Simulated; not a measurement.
# AsH+ (quartet): one geometry, many settings

Aim: run AsH+ (quartet) at one geometry under a spread of methods and options, and see what each costs and gives.

Computed with an electronic-structure code, Gaussian basis. Level: the settings change from run to run.

8 further runs of the same task are left out: 4 that didn't finish, 4 set aside as unsound or not needed.

### 1 The system

The geometry is a PBE0/def2-TZVP stationary point (not a proven minimum). No spin-orbit coupling is included. The filled d shell of As may be among the frozen orbitals whatever the setting's name suggests; the logs give the count.

2 atoms, charge 1, spin multiplicity 4.

Atoms are counted from 1 here; the program's logs count them from 0.

Bond lengths: As1–H2 1.641 Å.

Coordinates:

```xyz
2
AsH
As    0.00000    0.00000    0.00000
H     0.00000    0.00000    1.64140
```

### 2 BCCD on ROHF/6-31G*

Input file in.yaml:

```yaml
crystal:
  periodic: [false, false, false]
  atoms:
    - {symbol: As, position_ang: [0.000000, 0.000000, 0.000000]}
    - {symbol: H, position_ang: [0.000000, 0.000000, 1.641400]}
basis:
  gaussian: {orbitals: "6-31G*"}
total_charge: 1
magnetization: {spin_polarized: false, initial_magnetization: 3}
correlation: {method: bccd, electrons: outside_noble_gas}
accuracy: high
```

The run is started by

```sh
$ dft run in.yaml --threads 1 --pin off --events-out ev --progress --plain --max-ram 2393MiB
```

Log, cut to the lines that bear on the results:

```text
Functional definition: HF
  name "HF"
  cite "Fock, Z. Phys. 61, 126 (1930) doi:10.1007/BF01340294"
  parent pbe
[...]
541 factors; integrals over basis functions are off by at most 3.9e-9 eV
[...]
mean field -60792.43161412 eV, -2234.0806552286 hartree, gradient 3.0e-8 eV, S^2 3.750000; 0 other end points of the search recorded, 0 dependent functions left out
[...]
14 core orbitals not correlated: weight in the atoms' cores, before any rotation towards them, 1.000 or more for the frozen orbitals, at most 0.000 for the correlated occupied ones
reference -60792.43161412 eV, -2234.0806552286 hartree; 4, 1 occupied and 19, 22 virtual orbitals, 541 factors
second order -1.40629761 eV of doubles, -0.05617089 eV of singles
cycle   1  -1.78267348 eV  change   -3.2e-1 eV  update   4.8e-2
[...]
cycle  19  -1.91489415 eV  change  -1.1e-10 eV  update  1.7e-10
Total energy: -60794.34650826 eV, -2234.1510262905 hartree
```

It took 0.81 s on 1 thread of Arm Neoverse V2, shared host.

From the report: correlation -1.9149 eV; largest double amplitude 0.10.

### 3 CCSD on UHF/STO-3G

Input file in.yaml:

```yaml
crystal:
  periodic: [false, false, false]
  atoms:
    - {symbol: As, position_ang: [0.000000, 0.000000, 0.000000]}
    - {symbol: H, position_ang: [0.000000, 0.000000, 1.641400]}
basis:
  gaussian: {orbitals: STO-3G, fitting: {mean_field: def2-universal-jkfit}}
total_charge: 1
magnetization: {spin_polarized: true, initial_magnetization: 3}
hamiltonian: {pseudopotentials: {relativity: scalar}}
correlation: {method: ccsd, electrons: all}
accuracy: high
```

The command is unchanged.

Log, cut to the lines that bear on the results:

```text
Functional definition: HF
  name "HF"
  cite "Fock, Z. Phys. 61, 126 (1930) doi:10.1007/BF01340294"
  parent pbe
[...]
284 factors; integrals over basis functions are off by at most 1.7e-2 eV
[...]
mean field -60644.81170225 eV, -2228.6557235281 hartree, gradient 9.4e-9 eV, S^2 3.755108; 0 other end points of the search recorded, 0 dependent functions left out
reference -60644.81170225 eV, -2228.6557235281 hartree; 18, 15 occupied and 1, 4 virtual orbitals, 284 factors
second order -0.32818114 eV of doubles, -0.00000000 eV of singles
cycle   1  -0.47434240 eV  change   -1.5e-1 eV  update   4.3e-2
[...]
cycle  16  -0.62112061 eV  change   1.5e-10 eV  update   3.2e-9
Total energy: -60645.43282286 eV, -2228.6785492894 hartree
Relativity: scalar
```

Wall time 0.3 s (1 thread of Arm Neoverse V2, shared host).

From the report: ⟨S²⟩ of the determinant 3.755 (pure quartet: 3.75); correlation -0.6211 eV; T1 0.005; largest double amplitude 0.13.

### 4 CCSD(T) on UHF/cc-pVDZ

Input file in.yaml:

```yaml
crystal:
  periodic: [false, false, false]
  atoms:
    - {symbol: As, position_ang: [0.000000, 0.000000, 0.000000]}
    - {symbol: H, position_ang: [0.000000, 0.000000, 1.641400]}
basis:
  gaussian: {orbitals: cc-pVDZ}
total_charge: 1
magnetization: {spin_polarized: true, initial_magnetization: 3}
correlation: {method: ccsd_t, electrons: all}
accuracy: high
scf: {omitted_lower_state_checks: [cluster_reference]}
```

Same command.

Log, cut to the lines that bear on the results:

```text
Functional definition: HF
  name "HF"
  cite "Fock, Z. Phys. 61, 126 (1930) doi:10.1007/BF01340294"
  parent pbe
[...]
574 factors; integrals over basis functions are off by at most 4.5e-9 eV
[...]
mean field -60799.77954859 eV, -2234.3506868399 hartree, gradient 1.8e-8 eV, S^2 3.763227; 0 other end points of the search recorded, 0 dependent functions left out
reference -60799.77954859 eV, -2234.3506868399 hartree; 18, 15 occupied and 14, 17 virtual orbitals, 574 factors
second order -2.07672326 eV of doubles, -0.00000000 eV of singles
cycle   1  -2.36033978 eV  change   -2.8e-1 eV  update   5.0e-2
[...]
cycle  19  -2.52954649 eV  change  -4.2e-10 eV  update   1.0e-9
perturbative correction -0.06411246 eV, -0.0023560893 hartree
Total energy: -60802.37320753 eV, -2234.4460020481 hartree
Checks for a lower state left out: cluster_reference
```

Run time: 1.7 s. Hardware: 1 thread of Arm Neoverse V2, shared host.

From the report: ⟨S²⟩ of the determinant 3.763 (pure quartet: 3.75); correlation -2.5937 eV; T1 0.007; largest double amplitude 0.10.

### 5 HF/aug-cc-pVDZ

Input file in.yaml:

```yaml
crystal:
  periodic: [false, false, false]
  atoms:
    - {symbol: As, position_ang: [0.000000, 0.000000, 0.000000]}
    - {symbol: H, position_ang: [0.000000, 0.000000, 1.641400]}
basis:
  gaussian: {orbitals: aug-cc-pVDZ}
total_charge: 1
magnetization: {spin_polarized: true, initial_magnetization: 3}
hamiltonian: {xc: hf}
accuracy: high
output: {forces: true, orbitals: {seedname: orbitals}}
```

The command is unchanged.

Log:

```text
Functional definition: HF
  name "HF"
  cite "Fock, Z. Phys. 61, 126 (1930) doi:10.1007/BF01340294"
  parent pbe
  exchange = exact_x
  correlation = 0
765 factors; integrals over basis functions are off by at most 4.6e-9 eV
mean field evaluation 1: about -60799.4203 eV, gradient 6.1e0 eV
mean field evaluation 2: about -60799.4229 eV, gradient 6.1e0 eV
mean field evaluation 4: about -60799.7993 eV, gradient 1.0e0 eV
mean field evaluation 8: about -60799.8243 eV, gradient 2.2e-4 eV
mean field -60799.82428785 eV, -2234.3523309774 hartree, gradient 9.7e-8 eV, S^2 3.763274; 0 other end points of the search recorded, 0 dependent functions left out
the calculation of the forces begins
reference -60799.82428785 eV, -2234.3523309774 hartree; 18, 15 occupied and 27, 30 virtual orbitals, 765 factors
Total energy: -60799.82428785 eV, -2234.3523309774 hartree
Atom 0 at     0.000000     0.000000     0.000000 Å, force     0.000000     0.000000     0.377026 eV/Å
Atom 1 at     0.000000     0.000000     1.641400 Å, force    -0.000000    -0.000000    -0.377026 eV/Å
Dipole moment:     0.000000    -0.000000     0.243219 e Å
```

It took 1.1 s on 1 thread of Arm Neoverse V2, shared host.

From the report: ⟨S²⟩ of the determinant 3.763 (pure quartet: 3.75).

### 6 CCSDT on ROHF/cc-pVTZ

Input file in.yaml:

```yaml
crystal:
  periodic: [false, false, false]
  atoms:
    - {symbol: As, position_ang: [0.000000, 0.000000, 0.000000]}
    - {symbol: H, position_ang: [0.000000, 0.000000, 1.641400]}
basis:
  gaussian: {orbitals: cc-pVTZ}
total_charge: 1
magnetization: {spin_polarized: false, initial_magnetization: 3}
correlation: {method: ccsdt, electrons: outside_noble_gas}
output: {forces: true}
```

The command is unchanged.

Log, cut to the lines that bear on the results:

```text
Functional definition: HF
  name "HF"
  cite "Fock, Z. Phys. 61, 126 (1930) doi:10.1007/BF01340294"
  parent pbe
[...]
596 factors; integrals over basis functions are off by at most 2.7e-7 eV
[...]
mean field -60801.62192770 eV, -2234.4183930236 hartree, gradient 1.7e-6 eV, S^2 3.750000; 0 other end points of the search recorded, 0 dependent functions left out
14 core orbitals not correlated: weight in the atoms' cores, before any rotation towards them, 1.000 or more for the frozen orbitals, at most 0.000 for the correlated occupied ones
reference -60801.62192770 eV, -2234.4183930236 hartree; 4, 1 occupied and 39, 42 virtual orbitals, 596 factors
second order -1.91027978 eV of doubles, -0.05904400 eV of singles
cycle   1  -2.27613228 eV  change   -3.1e-1 eV  update   5.0e-2
[...]
cycle  13  -2.49522202 eV  change    4.1e-7 eV  update   2.2e-7
[...]
Total energy: -60804.11714972 eV, -2234.5100907413 hartree
Atom 0 at     0.000000     0.000000     0.000000 Å, force     0.000000    -0.000000     0.261919 eV/Å
Atom 1 at     0.000000     0.000000     1.641400 Å, force     0.000000     0.000000    -0.261919 eV/Å
Dipole moment:     0.000000     0.000000     0.267062 e Å
```

Run time: 19 s. Hardware: 1 thread of Arm Neoverse V2, shared host; peak memory 0.37 GiB.

From the report: correlation -2.4952 eV; T1 0.022; largest double amplitude 0.10.

### 7 All runs side by side

Where basis and cores are those of an earlier FCI/cc-pVTZ run (-60804.1189 eV), and the state is the same kind, the miss against it is given.

| level | correlated | functions | energy (eV) | from FCI (meV) | time |
| --- | --- | --- | --- | --- | --- |
| BCCD on ROHF/6-31G* | outside noble gas | 37 | -60794.3465 |  | 0.81 s |
| CCSD on UHF/STO-3G (relativity set) | all | 19 | -60645.4328 |  | 0.3 s |
| CCSD(T) on UHF/cc-pVDZ | all | 32 | -60802.3732 |  | 1.7 s |
| HF/aug-cc-pVDZ |  | 45 | -60799.8243 |  | 1.1 s |
| CCSDT on ROHF/cc-pVTZ | outside noble gas | 57 | -60804.1171 | 1.8 | 19 s |

### 8 Results

| quantity | value |
| --- | --- |
| runs | 5 |
| quickest | CCSD on UHF/STO-3G (relativity set), 0.3 s |
| slowest | CCSDT on ROHF/cc-pVTZ, 19 s |

What this shows: Total energies in different bases, with other cores or another treatment of relativity can't be set against each other. CCSDT on ROHF/cc-pVTZ took 63 times as long as CCSD on UHF/STO-3G (relativity set); the jobs differ in more than the method.
